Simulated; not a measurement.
# ThIr3B2 (ThB2Ir3-type): from the first guess to the electronic structure, part 2 of 2

Task: find the zero-pressure cell of ThIr3B2 (ThB2Ir3-type) and describe its electrons.

DFT PBE, scalar-relativistic, plane waves, PAW.

### Step 5. Next volume: 14.068 Å³/atom, shape and atoms relaxed (PBE, 4×4×6 mesh)

Contents of input.yaml:

```yaml
crystal:
  lattice:
    - [5.4742973544, 1.0e-10, 0.0]
    - [-2.7371486773, 4.7408805767, 0.0]
    - [0.0, 0.0, 3.2523086283]
  atoms:
    - { symbol: Th, position: [0.0, 0.0, 0.0] }
    - { symbol: B, position: [0.3333333333, 0.6666666667, 0.0] }
    - { symbol: B, position: [0.6666666667, 0.3333333333, 0.0] }
    - { symbol: Ir, position: [0.5, 0.0, 0.5] }
    - { symbol: Ir, position: [0.5, 0.5, 0.5] }
    - { symbol: Ir, position: [0.0, 0.5, 0.5] }
basis:
  ecutwfc: 420
  ecutrho_ratio: 4
kpoints:
  mp_grid: { grid: [4, 4, 6] }
hamiltonian:
  xc: pbe
scf:
  occupations: { method: gaussian, width: 0.05 }
output:
  forces: true
  stress: true
  eigenvalues: true
relax:
  f_tol: 0.01
  max_steps: 40
  cell: { stress_tol: 0.1, fix: [volume] }
```

Started as:

```
$ dft run input.yaml --threads 4 --pin off --max-ram 8192MiB --backend cpu --events-out ev --progress --plain --runs-dir out
```

The log of the run (excerpt; [...] marks lines left out):

```text
Warning: RAYON_NUM_THREADS=4 ignored (pool sized by the plan → 4); use --threads N
[...]
Pseudopotentials: kind: paw
Pseudopotential: Th, paw, valence charge 12, recommended cutoff 420 eV (normal), Th.paw
Pseudopotential: B, paw, valence charge 3, recommended cutoff 420 eV (normal), B.paw
Pseudopotential: Ir, paw, valence charge 17, recommended cutoff 420 eV (normal), Ir.paw
Functional definition: PBE
[...]
Crystal: 6 atoms, lattice volume = 84.407 Å³
Basis set: ecut = 420 eV, 1661 PW (Γ), exchange–correlation on 80×80×48 points (8 copies of the dense FFT grid, shifted against one another)
Bands: 42, of which v1, the nominal top of the filled ones, is band 35 counted from 1 (34 counted from 0)
Symmetry: 24 space group operations
Space group: P6/mmm (ITA 191), of the structure as read, at distance tolerance 4.4e-5 Å
k-points: 16 of 96
[...]
        0.081655      -0.000000       0.000000
       -0.000000       0.081655       0.000000
        0.000000       0.000000      -0.038290
  P = ⅓ Tr σ = 0.0417 GPa (0.417 kbar)
--- Band table (eV; the first three rows and the last of 16) ---
[...]
--- Relaxed structure (2 steps of the walk, 2 accepted, 1 SCFs on fresh bases) ---
  F+E_penalty+E_count = -49355.61127062 eV   max|allowed force component| = 1.110e-16 eV/Å   (the final SCF, on the basis selected at the relaxed cell)
  cell:  # Å, volume = 84.4071 Å³
    - [5.472220647081662, 1.0769421416798242e-10, 0.0]
    - [-2.736110323634097, 4.739082095432592, 0.0]
    - [0.0, 0.0, 3.254777598430116]
  atoms:
    - { symbol: Th, position: [-6.892441548404175e-36, 1.4105516160056958e-37, 0.0] }
    - { symbol: B, position: [0.33333333333333326, 0.6666666666666666, 0.0] }
    - { symbol: B, position: [0.6666666666666667, 0.33333333333333326, 0.0] }
    - { symbol: Ir, position: [0.5, -1.6155871338926322e-27, 0.4999999999999999] }
    - { symbol: Ir, position: [0.5, 0.49999999999999994, 0.4999999999999999] }
    - { symbol: Ir, position: [0.0, 0.5, 0.4999999999999999] }
```

It took 3.2 s on 4 threads of Arm Neoverse V2, shared host; peak memory 0.46 GiB.

Step by step:

```tsv
step	energy from step 1 (meV/atom)	largest force component (eV/Å)	pressure (GPa)	volume (Å³/atom)
1	0.0	0.000	0.03	14.068
2	0.0	0.000	0.04	14.068
3	0.0	0.000	0.04	14.068
```

Step 1 is the start. Step 3 repeats the geometry before it on a plane-wave basis chosen anew for the final cell, which leaves the energy as it was. The run keeps the 24 symmetry operations that it found, so it can't reach a distortion that breaks them.

In short: volume 14.068 Å³/atom, pressure 0.04 GPa, no gap.

### Step 6. The same volume on a finer mesh, shape and atoms relaxed

input.yaml: that of step 5 with these lines changed.

```diff
@@ -2,5 +2,5 @@
   lattice:
-    - [5.4742973544, 1.0e-10, 0.0]
-    - [-2.7371486773, 4.7408805767, 0.0]
-    - [0.0, 0.0, 3.2523086283]
+    - [5.4722206471, 1.0e-10, 0.0]
+    - [-2.7361103236, 4.7390820954, 0.0]
+    - [0.0, 0.0, 3.2547775984]
   atoms:
@@ -16,3 +16,3 @@
 kpoints:
-  mp_grid: { grid: [4, 4, 6] }
+  mp_grid: { grid: [6, 6, 10] }
 hamiltonian:
```

Started as:

```
$ dft run input.yaml --threads 4 --pin off --max-ram 8192MiB --backend cpu --events-out ev --progress --plain --runs-dir out
```

The log of the run (excerpt; [...] marks lines left out):

```text
Warning: RAYON_NUM_THREADS=4 ignored (pool sized by the plan → 4); use --threads N
[...]
[... 5 set-up lines as earlier in the session ...]
[...]
Crystal: 6 atoms, lattice volume = 84.407 Å³
Basis set: ecut = 420 eV, 1661 PW (Γ), exchange–correlation on 80×80×48 points (8 copies of the dense FFT grid, shifted against one another)
Bands: 42, of which v1, the nominal top of the filled ones, is band 35 counted from 1 (34 counted from 0)
[... 2 set-up lines as earlier in the session ...]
k-points: 42 of 360
[...]
       -0.000000      -0.000000       0.155246
  P = ⅓ Tr σ = 0.1663 GPa (1.663 kbar)
--- Band table (eV; the first three rows and the last of 42) ---
[...]
--- Relaxed structure (3 steps of the walk, 3 accepted, 1 SCFs on fresh bases) ---
  F+E_penalty+E_count = -49355.55333856 eV   max|allowed force component| = 1.388e-16 eV/Å   (the final SCF, on the basis selected at the relaxed cell)
  cell:  # Å, volume = 84.4071 Å³
    - [5.4932313371865815, 7.917037903114205e-11, 1.4015044996349949e-34]
    - [-2.746615668661854, 4.7572778868287555, 1.3799423218886375e-34]
    - [8.335894591163221e-35, 1.4290105013422665e-34, 3.229927254947966]
  atoms:
    - { symbol: Th, position: [1.216012983330203e-35, 8.67818454957997e-36, -1.3590782306473843e-35] }
    - { symbol: B, position: [0.33333333333333337, 0.6666666666666667, 6.458206607171483e-35] }
    - { symbol: B, position: [0.6666666666666667, 0.33333333333333337, 5.4096683836517595e-36] }
    - { symbol: Ir, position: [0.5, 1.6155871188734286e-27, 0.5] }
    - { symbol: Ir, position: [0.5, 0.5000000000000001, 0.5] }
    - { symbol: Ir, position: [5.551115123125783e-17, 0.5, 0.5] }
```

Run time: 8.6 s. Hardware: 4 threads of Arm Neoverse V2, shared host; peak memory 0.51 GiB.

Relaxation path:

```tsv
step	energy from step 1 (meV/atom)	largest force component (eV/Å)	pressure (GPa)	volume (Å³/atom)
1	0.0	0.000	0.36	14.068
2	-0.7	0.000	0.10	14.068
3	-0.8	0.000	0.17	14.068
4	-0.8	0.000	0.17	14.068
```

Step 1 is the start. Step 4 repeats the geometry before it on a plane-wave basis chosen anew for the final cell, which leaves the energy as it was.

This gives: volume 14.068 Å³/atom, pressure 0.17 GPa, metallic.

### Step 7. Stepping to 14.124 Å³/atom, shape and atoms relaxed

input.yaml: that of step 6 with these lines changed.

```diff
@@ -2,5 +2,5 @@
   lattice:
-    - [5.4722206471, 1.0e-10, 0.0]
-    - [-2.7361103236, 4.7390820954, 0.0]
-    - [0.0, 0.0, 3.2547775984]
+    - [5.5005459015, 1.0e-10, 0.0]
+    - [-2.7502729508, 4.7636124854, 0.0]
+    - [0.0, 0.0, 3.2342280953]
   atoms:
```

Started as:

```
$ dft run input.yaml --threads 4 --pin off --max-ram 8192MiB --backend cpu --events-out ev --progress --plain --runs-dir out
```

The log of the run (excerpt; [...] marks lines left out):

```text
Warning: RAYON_NUM_THREADS=4 ignored (pool sized by the plan → 4); use --threads N
[...]
[... 5 set-up lines as earlier in the session ...]
[...]
Crystal: 6 atoms, lattice volume = 84.745 Å³
Basis set: ecut = 420 eV, 1697 PW (Γ), exchange–correlation on 80×80×48 points (8 copies of the dense FFT grid, shifted against one another)
Bands: 42, of which v1, the nominal top of the filled ones, is band 35 counted from 1 (34 counted from 0)
[... 2 set-up lines as earlier in the session ...]
k-points: 42 of 360
[...]
--- Stress (GPa, compression-positive) ---
       -0.869856      -0.000000       0.000000
       -0.000000      -0.869856       0.000000
        0.000000       0.000000      -0.800739
  P = ⅓ Tr σ = -0.8468 GPa (-8.468 kbar)
--- Band table (eV; the first three rows and the last of 42) ---
[...]
--- Relaxed structure (1 steps of the walk, 1 accepted, 1 SCFs on fresh bases) ---
  F+E_penalty+E_count = -49355.55264016 eV   max|allowed force component| = 1.850e-16 eV/Å   (the final SCF, on the basis selected at the relaxed cell)
  cell:  # Å, volume = 84.7448 Å³
    - [5.50054590153962, 7.886750222174268e-11, 0.0]
    - [-2.750272950838111, 4.763612485376255, 0.0]
    - [0.0, 0.0, 3.2342280953]
  atoms:
    - { symbol: Th, position: [0.0, 0.0, 0.0] }
    - { symbol: B, position: [0.3333333333333333, 0.6666666666666666, 0.0] }
    - { symbol: B, position: [0.6666666666666667, 0.3333333333333333, 0.0] }
    - { symbol: Ir, position: [0.5, 0.0, 0.49999999999999994] }
    - { symbol: Ir, position: [0.5, 0.49999999999999994, 0.49999999999999994] }
    - { symbol: Ir, position: [0.0, 0.5, 0.49999999999999994] }
```

It took 4.9 s on 4 threads of Arm Neoverse V2, shared host; peak memory 0.51 GiB.

How the relaxation went:

```tsv
step	energy from step 1 (meV/atom)	largest force component (eV/Å)	pressure (GPa)	volume (Å³/atom)
1	0.0	0.000	-0.85	14.124
2	0.0	0.000	-0.85	14.124
```

Step 1 is the start. Step 2 repeats the geometry before it on a plane-wave basis chosen anew for the final cell, which leaves the energy as it was.

Result: volume 14.124 Å³/atom, pressure -0.85 GPa, no gap.

### Step 8. Stepping to 14.077 Å³/atom, shape and atoms relaxed

input.yaml: that of step 7 with these lines changed.

```diff
@@ -2,5 +2,5 @@
   lattice:
-    - [5.5005459015, 1.0e-10, 0.0]
-    - [-2.7502729508, 4.7636124854, 0.0]
-    - [0.0, 0.0, 3.2342280953]
+    - [5.4944226521, 1.0e-10, 0.0]
+    - [-2.7472113261, 4.7583095958, 0.0]
+    - [0.0, 0.0, 3.2306277281]
   atoms:
```

Started as:

```
$ dft run input.yaml --threads 4 --pin off --max-ram 8192MiB --backend cpu --events-out ev --progress --plain --runs-dir out
```

The log of the run (excerpt; [...] marks lines left out):

```text
Warning: RAYON_NUM_THREADS=4 ignored (pool sized by the plan → 4); use --threads N
[...]
[... 5 set-up lines as earlier in the session ...]
[...]
Crystal: 6 atoms, lattice volume = 84.462 Å³
Basis set: ecut = 420 eV, 1685 PW (Γ), exchange–correlation on 80×80×48 points (8 copies of the dense FFT grid, shifted against one another)
Bands: 42, of which v1, the nominal top of the filled ones, is band 35 counted from 1 (34 counted from 0)
[... 2 set-up lines as earlier in the session ...]
k-points: 42 of 360
[...]
  atom   6  Ir    -0.00000000     0.00000000     0.00000000
[...]
--- Stress (GPa, compression-positive) ---
        0.000512      -0.000000       0.000000
       -0.000000       0.000512       0.000000
        0.000000       0.000000      -0.001531
  P = ⅓ Tr σ = -0.0002 GPa (-0.002 kbar)
--- Band table (eV; the first three rows and the last of 42) ---
[...]
--- Relaxed structure (1 steps of the walk, 1 accepted, 1 SCFs on fresh bases) ---
  F+E_penalty+E_count = -49355.55337833 eV   max|allowed force component| = 1.141e-16 eV/Å   (the final SCF, on the basis selected at the relaxed cell)
  cell:  # Å, volume = 84.4621 Å³
    - [5.494422652101576, 7.886747010451552e-11, 0.0]
    - [-2.7472113261190896, 4.758309595809201, 0.0]
    - [0.0, 0.0, 3.2306277281]
  atoms:
    - { symbol: Th, position: [0.0, 0.0, 0.0] }
    - { symbol: B, position: [0.33333333333333337, 0.6666666666666667, 0.0] }
    - { symbol: B, position: [0.6666666666666667, 0.33333333333333337, 0.0] }
    - { symbol: Ir, position: [0.5, 1.6155871338926322e-27, 0.5] }
    - { symbol: Ir, position: [0.5, 0.5, 0.5] }
    - { symbol: Ir, position: [0.0, 0.5, 0.5] }
```

It took 4.7 s on 4 threads of Arm Neoverse V2, shared host; peak memory 0.51 GiB.

How the relaxation went:

```tsv
step	energy from step 1 (meV/atom)	largest force component (eV/Å)	pressure (GPa)	volume (Å³/atom)
1	0.0	0.000	0.00	14.077
2	0.0	0.000	0.00	14.077
```

Step 1 is the start. Step 2 repeats the geometry before it on a plane-wave basis chosen anew for the final cell, which leaves the energy as it was. The run keeps the 24 symmetry operations that it found, so it can't reach a distortion that breaks them.

Read off: volume 14.077 Å³/atom, pressure 0.00 GPa, metallic.

### Step 9. Pressure against volume so far

```tsv
step	level	mesh	relaxed	volume (Å³/atom)	pressure (GPa)
2	PBE	4×4×6	nothing	14.950	-13.49
3	PBE	4×4×6	shape, atoms	14.950	-13.42
4	PBE	4×4×6	shape, atoms	14.202	-2.35
5	PBE	4×4×6	shape, atoms	14.068	0.04
6	PBE	6×6×10	shape, atoms	14.068	0.17
7	PBE	6×6×10	shape, atoms	14.124	-0.85
8	PBE	6×6×10	shape, atoms	14.077	0.00
```

How the cell compares, before and after:

| cell as typed | before | after | change |
| --- | --- | --- | --- |
| a (Å) | 5.591 | 5.494 | -1.7 % |
| b (Å) | 5.591 | 5.494 | -1.7 % |
| c (Å) | 3.314 | 3.231 | -2.5 % |
| volume (Å³/atom) | 14.950 | 14.077 | -5.8 % |
| shortest distance (Å) | 2.313 | 2.264 | -2.1 % |
| space group | P6/mmm | P6/mmm | same |

### Step 10. The electronic structure

input.yaml: that of step 8 with these lines changed.

```diff
@@ -17,2 +17,8 @@
   mp_grid: { grid: [6, 6, 10] }
+  band_path:
+    path:
+      - [[0.0, 0.0, 0.0], [0.5, 0.0, 0.0], [0.33333333, 0.33333333, 0.0], [0.0, 0.0, 0.0], [0.0, 0.0, 0.5], [0.5, 0.0, 0.5], [0.33333333, 0.33333333, 0.5], [0.0, 0.0, 0.5]]
+      - [[0.5, 0.0, 0.5], [0.5, 0.0, 0.0]]
+      - [[0.33333333, 0.33333333, 0.5], [0.33333333, 0.33333333, 0.0]]
+    npoints: 14
 hamiltonian:
@@ -21,2 +27,3 @@
   occupations: { method: gaussian, width: 0.05 }
+  n_extra_bands: 25
 output:
@@ -25,5 +32,9 @@
   eigenvalues: true
-relax:
-  f_tol: 0.01
-  max_steps: 40
-  cell: { stress_tol: 0.1, fix: [volume] }
+  populations: true
+  hubbard: { sites: [{ species: Th, l: f }] }
+  dos: { projected: true, de: 0.02, nscf_kmesh: { grid: [9, 9, 15] } }
+  bader: true
+  write_density: true
+  write_potential: true
+  elf: true
+  volumetric_format: npy
```

Started as:

```
$ dft run input.yaml --threads 4 --pin off --max-ram 8192MiB --backend cpu --events-out ev --progress --plain --runs-dir out
```

The log of the run (excerpt; [...] marks lines left out):

```text
Warning: RAYON_NUM_THREADS=4 ignored (pool sized by the plan → 4); use --threads N
Th: projections on atomic orbitals take those of the free atom [Xe 4f14 5d10] 5f0 6s2 6p6 6d2 7s2, of charge +0.00 (hamiltonian.pseudopotentials.projection_atoms); the dataset's partial waves leave at most 9.8e-5 of an orbital's norm unspanned inside its sphere
scf.n_extra_bands = 25 over 35 filled bands (N_el = 69.0): the run solves 60 bands
[...]
[... 5 set-up lines as earlier in the session ...]
[...]
Crystal: 6 atoms, lattice volume = 84.462 Å³
[...]
        0.000000       0.000000      -0.001296
  P = ⅓ Tr σ = -0.0002 GPa (-0.002 kbar)
--- Band table (eV; the first three rows and the last of 42) ---
[...]
--- Löwdin populations: 6 sites ---
  site symbol       q [e]
     0     Th     12.0447
     1      B      3.7672
     2      B      3.7672
     3     Ir     16.3600
     4     Ir     16.3600
     5     Ir     16.3600
  spilling = 0.004941 (of n_electrons = 69.000000)
--- Bader charges: 6 sites ---
  site symbol  charge [e]  shift [e]
     0     Th      1.7573     0.0000
     1      B     -0.0200     0.0042
     2      B     -0.0200     0.0042
     3     Ir     -0.5724     0.0028
     4     Ir     -0.5725     0.0028
     5     Ir     -0.5724     0.0028
  estimated error of the sums over rays = 9.2e-4 e
--- Occupation matrices: 1 shell (Löwdin-built; ε = 2.00e-2, provisional) ---
  Th0 f_5F: site group D6h (6/mmm)
  Th0 f_5F -      Tr n = 0.3546  λ = 0.028 0.039 0.039 0.052 0.064 0.066 0.066  [7× z3 0.14 E1u(0.29)]
  Tr n, λ and their labels are of the run-group-symmetrised matrices; stabiliser: 48 of 48 elements of G0×{1,Θ} (closed), max defect 4.0e-16 at τ = 4.2e-3
```

Run time: 20 s. Hardware: 4 threads of Arm Neoverse V2, shared host; peak memory 0.68 GiB.

This gives: volume 14.077 Å³/atom, pressure 0.00 GPa, a metal on this mesh.

Levels next to the Fermi level at the named points, in eV from the Fermi level:

```tsv
point	filled	empty
Γ	-0.99 -0.62 -0.62	0.01 0.35 1.10
M	-1.64 -1.14 -0.40	1.16 1.58 1.86
K	-1.76 -1.25 -0.25	1.35 1.35 2.01
A	-1.37 -0.31 -0.31	1.14 2.34 2.86
L	-0.85 -0.75 -0.34	1.17 1.75 2.28
H	-0.93 -0.67 -0.55	0.60 2.00 2.00
```

Bands that cross the Fermi level on the path (counted from 0), with the number of crossings: 33: 4, 34: 9, 35: 3, 36: 3.

Counts of states by energy window, in eV from the Fermi level:

```tsv
from	to	total	Ir 5d	Th 5f	B 2p	Th 6d
-7	-6	2.67	1.26	0.02	0.83	0.13
-6	-5	4.56	2.88	0.04	0.90	0.24
-5	-4	6.16	4.19	0.06	1.03	0.43
-4	-3	4.89	3.31	0.07	0.77	0.41
-3	-2	5.78	4.46	0.16	0.31	0.47
-2	-1	5.53	4.40	0.19	0.39	0.30
-1	0	2.52	1.37	0.12	0.38	0.40
0	1	2.10	0.79	0.27	0.30	0.51
1	2	4.93	1.76	1.39	0.69	0.79
2	3	7.72	1.27	4.98	0.53	0.48
3	4	7.15	0.54	5.35	0.46	0.47
4	5	2.85	0.38	0.65	0.56	0.90
5	6	4.37	0.64	0.32	0.88	1.64
```

Below -7 eV the file holds 3.8 more states, down to its end at -10 eV.

The projection uses the shells of the potentials' files: it has no valence p orbitals on Ir, so such weight is missing from the shares.

The shells' filling, with natural orbitals sorted by occupation:

```tsv
shell	channel	electrons	over 0.8	0.2 to 0.8	under 0.2
Th 5f (atom 1)	each spin	0.35	0	0	7
```

Density in a lattice plane of the grid's cell (edges 5.49 and 5.49 Å, at 0.000 of the third edge), which holds Th and B.

Values in e/Å³, 12 rows by 12 columns:
```
1.22 1.39 0.44 0.16 0.21 0.29 0.29 0.21 0.16 0.39 1.41 1.27
1.13 0.44 0.17 0.21 0.37 0.48 0.36 0.21 0.16 0.39 1.11 1.41
0.24 0.16 0.21 0.41 0.61 0.61 0.41 0.21 0.16 0.24 0.39 0.39
0.16 0.21 0.37 0.61 0.30 0.58 0.36 0.21 0.16 0.16 0.16 0.16
0.22 0.29 0.48 0.61 0.58 0.48 0.29 0.22 0.21 0.21 0.21 0.21
0.25 0.29 0.36 0.41 0.36 0.29 0.25 0.29 0.36 0.41 0.36 0.29
0.22 0.21 0.21 0.21 0.21 0.22 0.29 0.48 0.58 0.61 0.48 0.29
0.16 0.16 0.16 0.16 0.16 0.21 0.36 0.58 0.30 0.61 0.37 0.21
0.24 0.39 0.39 0.24 0.16 0.21 0.41 0.61 0.61 0.41 0.21 0.16
1.13 1.41 1.11 0.39 0.16 0.21 0.36 0.48 0.37 0.21 0.17 0.44
1.22 1.27 1.41 0.39 0.16 0.21 0.29 0.29 0.21 0.16 0.44 1.39
0.59 1.22 1.13 0.24 0.16 0.22 0.25 0.22 0.16 0.24 1.13 1.22
```
Columns run along the first of these edges and rows up along the second, over one cell in 12 and 12 even steps from the bottom left corner. Atoms in the plane (fractional): Th at (0.00, 0.00), B at (0.33, 0.67), B at (0.67, 0.33).

ELF in the same plane.

Ten even steps from '0' (0.01) to '9' (0.83):
```
038972112333333211389820
799731123455543211489865
996211246677653111489999
742113566666653111368888
111235653235653211134443
112356410025653211111111
223566200146643221111111
234676211476533233222222
334676446765333345555443
334566666543334566666543
334455554333356764467643
222222233233567411267643
211111112234664100266532
111111111235652001465321
134443111235653235653211
788886311135666666531124
999998411135677664211269
756898411234555432113799
002898311233333321127983
004996111223332211169940
```
Columns run along the first of these edges and rows up along the second, over one cell in 24 and 20 even steps from the bottom left corner. Atoms in the plane (fractional): Th at (0.00, 0.00), B at (0.33, 0.67), B at (0.67, 0.33).

Both are smooth fields of the valence electrons: close to the nuclei they are not physical.

The highest ELF values outside the cores: 0.66 on the B–Ir line, 0.8 Å from B.

### Step 11. Results

What follows sums up all 2 parts. Changes of volume or cell count from the first structure of part 1.

```
                     quantity                                                                       value
                  space group                                                            P6/mmm (No. 191)
            conventional cell  a = 5.494 Å, b = 5.494 Å, c = 3.231 Å, α = 90.00°, β = 90.00°, γ = 120.00°
                       volume                                                              14.077 Å³/atom
                     pressure                                                                    0.00 GPa
                          gap                                                                none (metal)
    states at the Fermi level                                                         2.5 per eV per cell
                Bader charges                                               Th +1.76; B -0.02; Ir -0.57 e
highest ELF outside the cores                                                    0.66, about 0.8 Å from B
```

**Reading.** Over the 7 runs shown the cell moved from 14.95 to 14.08 Å³/atom, a change of -5.8 %, where the pressure is zero within 0.01 GPa. Bands cross the Fermi level, so it is a metal at this level; the largest share of the states at the Fermi level is Ir 5d (48 % of the projected weight, then Th 6d with 28 %). The Bader partition leaves Th most positive, at +1.76 e. Spin–orbit coupling is left out, though the cell holds Th; in elements this heavy it can shift levels and gaps by tenths of an eV.
